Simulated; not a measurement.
# C₃H₁₁BS: one molecule under many settings, part 2 of 2

Gaussian basis; the settings change from run to run. Earlier steps stand in the parts before.

**6. PBE0-DH/STO-3G**

Set apart from the defaults: multiplicity 3.

The input, in.yaml:

```yaml
crystal:
  periodic: [false, false, false]
  atoms:
    - {symbol: C, position_ang: [-0.885117, 0.706935, -1.052875]}
    - {symbol: B, position_ang: [0.108628, -0.117957, -0.115676]}
    - {symbol: C, position_ang: [1.648631, 0.305805, -0.146286]}
    - {symbol: C, position_ang: [-0.204407, -1.672594, 0.077120]}
    - {symbol: S, position_ang: [-0.430430, 0.621100, 1.962748]}
    - {symbol: H, position_ang: [-0.737248, 1.791368, -1.017535]}
    - {symbol: H, position_ang: [-0.688699, 0.406527, -2.090627]}
    - {symbol: H, position_ang: [-1.945333, 0.500637, -0.872557]}
    - {symbol: H, position_ang: [2.257535, -0.161882, 0.633767]}
    - {symbol: H, position_ang: [1.818545, 1.387179, -0.110862]}
    - {symbol: H, position_ang: [2.062859, -0.034913, -1.104005]}
    - {symbol: H, position_ang: [-1.259971, -1.899656, 0.260746]}
    - {symbol: H, position_ang: [0.390389, -2.155776, 0.858614]}
    - {symbol: H, position_ang: [0.055271, -2.177671, -0.862219]}
    - {symbol: H, position_ang: [-0.444433, 1.944599, 1.732202]}
    - {symbol: H, position_ang: [-1.769223, 0.533802, 1.891742]}
basis:
  gaussian: {orbitals: STO-3G}
magnetization: {spin_polarized: true, initial_magnetization: 2}
hamiltonian: {xc: {name: PBE0-DH}}
output: {forces: true}
```

Started as:

```
dft run in.yaml --threads 4 --pin off --events-out ev --progress --plain --max-ram 11315MiB
```

Log, shortened:

```text
Functional definition: PBE0-DH
  name "PBE0-DH"
  cite "Brémond & Adamo, J. Chem. Phys. 135, 024106 (2011) doi:10.1063/1.3604569"
  cite "Perdew, Burke & Ernzerhof, Phys. Rev. Lett. 77, 3865 (1996) doi:10.1103/PhysRevLett.77.3865"
[...]
527 factors; integrals over basis functions are off by at most 8.4e-5 eV
[...]
mean field -14615.90165338 eV, -537.1244787478 hartree, gradient 2.8e-6 eV, S^2 2.009077; 4 other end points of the search recorded, 0 dependent functions left out
9 core orbitals not correlated: weight in the atoms' cores, before any rotation towards them, 1.000 or more for the frozen orbitals, at most 0.000 for the correlated occupied ones
reference -14615.90166664 eV, -537.1244792349 hartree; 17, 15 occupied and 14, 16 virtual orbitals, 527 factors
second order -7.48847141 eV of doubles, -0.00000000 eV of singles
[...]
Atom 6 at    -0.688699     0.406527    -2.090627 Å, force     0.179969    -0.151747     0.135364 eV/Å
Atom 7 at    -1.945333     0.500637    -0.872557 Å, force     0.064142     0.024018     0.024035 eV/Å
Atom 8 at     2.257535    -0.161882     0.633767 Å, force    -0.110141     0.026408    -0.025303 eV/Å
Atom 9 at     1.818545     1.387179    -0.110862 Å, force    -0.075180    -0.078471     0.049575 eV/Å
Atom 10 at     2.062859    -0.034913    -1.104005 Å, force    -0.074190    -0.026278    -0.020415 eV/Å
Atom 11 at    -1.259971    -1.899656     0.260746 Å, force     0.078712     0.084435     0.031536 eV/Å
Atom 12 at     0.390389    -2.155776     0.858614 Å, force    -0.037746     0.104654    -0.033508 eV/Å
Atom 13 at     0.055271    -2.177671    -0.862219 Å, force     0.020058     0.077624    -0.030975 eV/Å
Atom 14 at    -0.444433     1.944599     1.732202 Å, force    -2.806411     6.926864    -1.181950 eV/Å
Atom 15 at    -1.769223     0.533802     1.891742 Å, force    -7.153397     2.278405    -0.592731 eV/Å
Dipole moment:    -0.087061     0.110060     0.263968 e Å
```

It took 6.5 s on 4 threads of Intel Xeon Platinum 8259CL at 2.50GHz, shared host.

Largest force 13.133 eV/Å, dipole 1.44 D, ⟨S²⟩ 2.009.

**7. RPA/6-31G***

Options: density fitting with def2-universal-jkfit.

Changes to in.yaml since step 6:

```diff
@@ -20,5 +20,4 @@
 basis:
-  gaussian: {orbitals: STO-3G}
-magnetization: {spin_polarized: true, initial_magnetization: 2}
-hamiltonian: {xc: {name: PBE0-DH}}
-output: {forces: true}
+  gaussian: {orbitals: "6-31G*", fitting: {mean_field: def2-universal-jkfit}}
+hamiltonian: {xc: {name: HF}}
+correlation: {method: rpa}
```

The command is unchanged.

Log:

```text
Functional definition: HF
  name "HF"
  cite "Fock, Z. Phys. 61, 126 (1930) doi:10.1007/BF01340294"
  parent pbe
  exchange = exact_x
  correlation = 0
626 factors; integrals over basis functions are off by at most 6.4e-2 eV
mean field evaluation 1: about -14749.8462 eV, gradient 3.6e1 eV
mean field evaluation 2: about -14753.2530 eV, gradient 1.4e1 eV
mean field evaluation 4: about -14753.7915 eV, gradient 4.6e-1 eV
mean field -14753.79262324 eV, -542.1918784242 hartree, gradient 2.5e-6 eV, S^2 0.000000; 0 other end points of the search recorded, 0 dependent functions left out
9 core orbitals not correlated: weight in the atoms' cores, before any rotation towards them, 1.000 or more for the frozen orbitals, at most 0.000 for the correlated occupied ones
reference -14753.79262324 eV, -542.1918784242 hartree; 16, 16 occupied and 76, 76 virtual orbitals, 626 factors
Total energy: -14773.76097078 eV, -542.9257016613 hartree
```

Wall time 0.5 s (4 threads of Intel Xeon Platinum 8259CL at 2.50GHz, shared host).

**8. PBE0-DH/def2-mTZVPP**

Options: unrestricted orbitals, a point charge of 2.00 e beside it.

Changes to in.yaml since step 7:

```diff
@@ -20,4 +20,5 @@
 basis:
-  gaussian: {orbitals: "6-31G*", fitting: {mean_field: def2-universal-jkfit}}
-hamiltonian: {xc: {name: HF}}
-correlation: {method: rpa}
+  gaussian: {orbitals: def2-mTZVPP, point_charges: [{charge: 2.00, position_ang: [5.020, -0.059, 0.582]}]}
+magnetization: {spin_polarized: true, initial_magnetization: 0}
+hamiltonian: {xc: {name: PBE0-DH}}
+output: {forces: true}
```

Same command.

Log, shortened:

```text
Functional definition: PBE0-DH
  name "PBE0-DH"
  cite "Brémond & Adamo, J. Chem. Phys. 135, 024106 (2011) doi:10.1063/1.3604569"
  cite "Perdew, Burke & Ernzerhof, Phys. Rev. Lett. 77, 3865 (1996) doi:10.1103/PhysRevLett.77.3865"
[...]
1475 factors; integrals over basis functions are off by at most 1.3e-3 eV
[...]
mean field -14792.78252347 eV, -543.6247308293 hartree, gradient 4.6e-6 eV, S^2 0.000000; 0 other end points of the search recorded, 0 dependent functions left out
9 core orbitals not correlated: weight in the atoms' cores, before any rotation towards them, 1.000 or more for the frozen orbitals, at most 0.000 for the correlated occupied ones
reference -14792.78254398 eV, -543.6247315830 hartree; 16, 16 occupied and 133, 133 virtual orbitals, 1475 factors
second order -24.41167485 eV of doubles, -0.00000000 eV of singles
[...]
Atom 6 at    -0.688699     0.406527    -2.090627 Å, force    -0.086233     0.049022     0.073027 eV/Å
Atom 7 at    -1.945333     0.500637    -0.872557 Å, force     0.253130    -0.035156     0.044173 eV/Å
Atom 8 at     2.257535    -0.161882     0.633767 Å, force     0.028127    -0.456550     0.761552 eV/Å
Atom 9 at     1.818545     1.387179    -0.110862 Å, force    -0.131263     0.023786     0.024669 eV/Å
Atom 10 at     2.062859    -0.034913    -1.104005 Å, force    -0.184818    -0.025034    -0.187721 eV/Å
Atom 11 at    -1.259971    -1.899656     0.260746 Å, force     0.215792     0.101819    -0.033202 eV/Å
Atom 12 at     0.390389    -2.155776     0.858614 Å, force    -0.095234    -0.027782    -0.001094 eV/Å
Atom 13 at     0.055271    -2.177671    -0.862219 Å, force    -0.093211    -0.009538     0.074498 eV/Å
Atom 14 at    -0.444433     1.944599     1.732202 Å, force    -0.012938     0.008928     0.039761 eV/Å
Atom 15 at    -1.769223     0.533802     1.891742 Å, force     0.041492    -0.103136    -0.022292 eV/Å
Dipole moment:    -1.221654     0.334039     0.293420 e Å
```

It took 13 s on 4 threads of Intel Xeon Platinum 8259CL at 2.50GHz, shared host; peak memory 0.94 GiB.

Largest force 2.106 eV/Å, dipole 6.24 D, ⟨S²⟩ 0.000.

**9. PBE-QIDH/def2-mTZVPP**

Options: unrestricted orbitals, coordinates scaled by 0.92, high accuracy.

The input, in.yaml:

```yaml
crystal:
  periodic: [false, false, false]
  atoms:
    - {symbol: C, position_ang: [-0.814307, 0.650380, -0.968645]}
    - {symbol: B, position_ang: [0.099938, -0.108521, -0.106422]}
    - {symbol: C, position_ang: [1.516741, 0.281341, -0.134583]}
    - {symbol: C, position_ang: [-0.188055, -1.538786, 0.070950]}
    - {symbol: S, position_ang: [-0.395996, 0.571412, 1.805728]}
    - {symbol: H, position_ang: [-0.678268, 1.648058, -0.936132]}
    - {symbol: H, position_ang: [-0.633603, 0.374004, -1.923377]}
    - {symbol: H, position_ang: [-1.789706, 0.460586, -0.802752]}
    - {symbol: H, position_ang: [2.076933, -0.148932, 0.583066]}
    - {symbol: H, position_ang: [1.673061, 1.276204, -0.101993]}
    - {symbol: H, position_ang: [1.897831, -0.032120, -1.015685]}
    - {symbol: H, position_ang: [-1.159173, -1.747684, 0.239886]}
    - {symbol: H, position_ang: [0.359158, -1.983314, 0.789925]}
    - {symbol: H, position_ang: [0.050850, -2.003458, -0.793242]}
    - {symbol: H, position_ang: [-0.408878, 1.789031, 1.593626]}
    - {symbol: H, position_ang: [-1.627685, 0.491097, 1.740402]}
basis:
  gaussian: {orbitals: def2-mTZVPP}
magnetization: {spin_polarized: true, initial_magnetization: 0}
hamiltonian: {xc: {name: PBE-QIDH}}
accuracy: high
output: {forces: true}
```

The command is unchanged.

Log, shortened:

```text
Functional definition: PBE-QIDH
  name "PBE-QIDH"
  cite "Brémond, Sancho-García, Pérez-Jiménez & Adamo, J. Chem. Phys. 141, 031101 (2014) doi:10.1063/1.4890314"
  cite "Perdew, Burke & Ernzerhof, Phys. Rev. Lett. 77, 3865 (1996) doi:10.1103/PhysRevLett.77.3865"
[...]
3659 factors; integrals over basis functions are off by at most 2.3e-8 eV
[...]
mean field -14781.20780312 eV, -543.1993677021 hartree, gradient 2.3e-8 eV, S^2 0.000000; 0 other end points of the search recorded, 0 dependent functions left out
9 core orbitals not correlated: weight in the atoms' cores, before any rotation towards them, 1.000 or more for the frozen orbitals, at most 0.000 for the correlated occupied ones
reference -14781.20780436 eV, -543.1993677476 hartree; 16, 16 occupied and 133, 133 virtual orbitals, 3659 factors
second order -22.33502821 eV of doubles, -0.00000000 eV of singles
[...]
Atom 6 at    -0.633603     0.374004    -1.923377 Å, force     0.618883    -0.962220    -3.410190 eV/Å
Atom 7 at    -1.789706     0.460586    -0.802752 Å, force    -3.543321    -0.674343     0.553755 eV/Å
Atom 8 at     2.076933    -0.148932     0.583066 Å, force     2.077505    -1.560668     2.578713 eV/Å
Atom 9 at     1.673061     1.276204    -0.101993 Å, force     0.613385     3.602681     0.095890 eV/Å
Atom 10 at     1.897831    -0.032120    -1.015685 Å, force     1.402760    -1.095431    -3.137340 eV/Å
Atom 11 at    -1.159173    -1.747684     0.239886 Å, force    -3.515862    -0.805728     0.595294 eV/Å
Atom 12 at     0.359158    -1.983314     0.789925 Å, force     1.985377    -1.660300     2.588683 eV/Å
Atom 13 at     0.050850    -2.003458    -0.793242 Å, force     0.833651    -1.702003    -3.069566 eV/Å
Atom 14 at    -0.408878     1.789031     1.593626 Å, force     0.079295     3.747991    -0.567895 eV/Å
Atom 15 at    -1.627685     0.491097     1.740402 Å, force    -3.772928    -0.355941    -0.105656 eV/Å
Dipole moment:    -0.262472     0.281970     0.317647 e Å
```

Wall time 42 s (4 threads of Intel Xeon Platinum 8259CL at 2.50GHz, shared host); peak memory 1.4 GiB.

Largest force 4.769 eV/Å, dipole 2.40 D, ⟨S²⟩ 0.000.

**10. The runs in one table**

```
               level  charge  multiplicity               geometry  functions  energy (eV)   time
    PBE/ANO-RCC-VTZP       1             2                relaxed        308   -14815.782   61 s
      B97M-V/cc-pVTZ       0             1                 shaken        308   -14784.483   15 s
   wPBEh/def2-mTZVPP       0             1                 scaled        158   -14795.369    4 s
       BHLYP/pcseg-2       0             1                 shaken        308   -14794.702   11 s
      PBE0-DH/STO-3G       0             3                relaxed         40   -14616.838  6.5 s
          RPA/6-31G*       0             1                relaxed        101   -14773.761  0.5 s
 PBE0-DH/def2-mTZVPP       0             1  relaxed, point charge        158   -14795.834   13 s
PBE-QIDH/def2-mTZVPP       0             1                 scaled        158   -14788.653   42 s
```

**11. Results**

The summary covers parts 1 to 2.

```
quantity                   value
    runs                       8
quickest       RPA/6-31G*, 0.5 s
 slowest  PBE/ANO-RCC-VTZP, 61 s
```

**Reading.** The runs differ in state or geometry as well as level, so their energies can't be set against each other. PBE/ANO-RCC-VTZP took 121 times as long as RPA/6-31G*. The jobs differ in tasks and options as well as level.
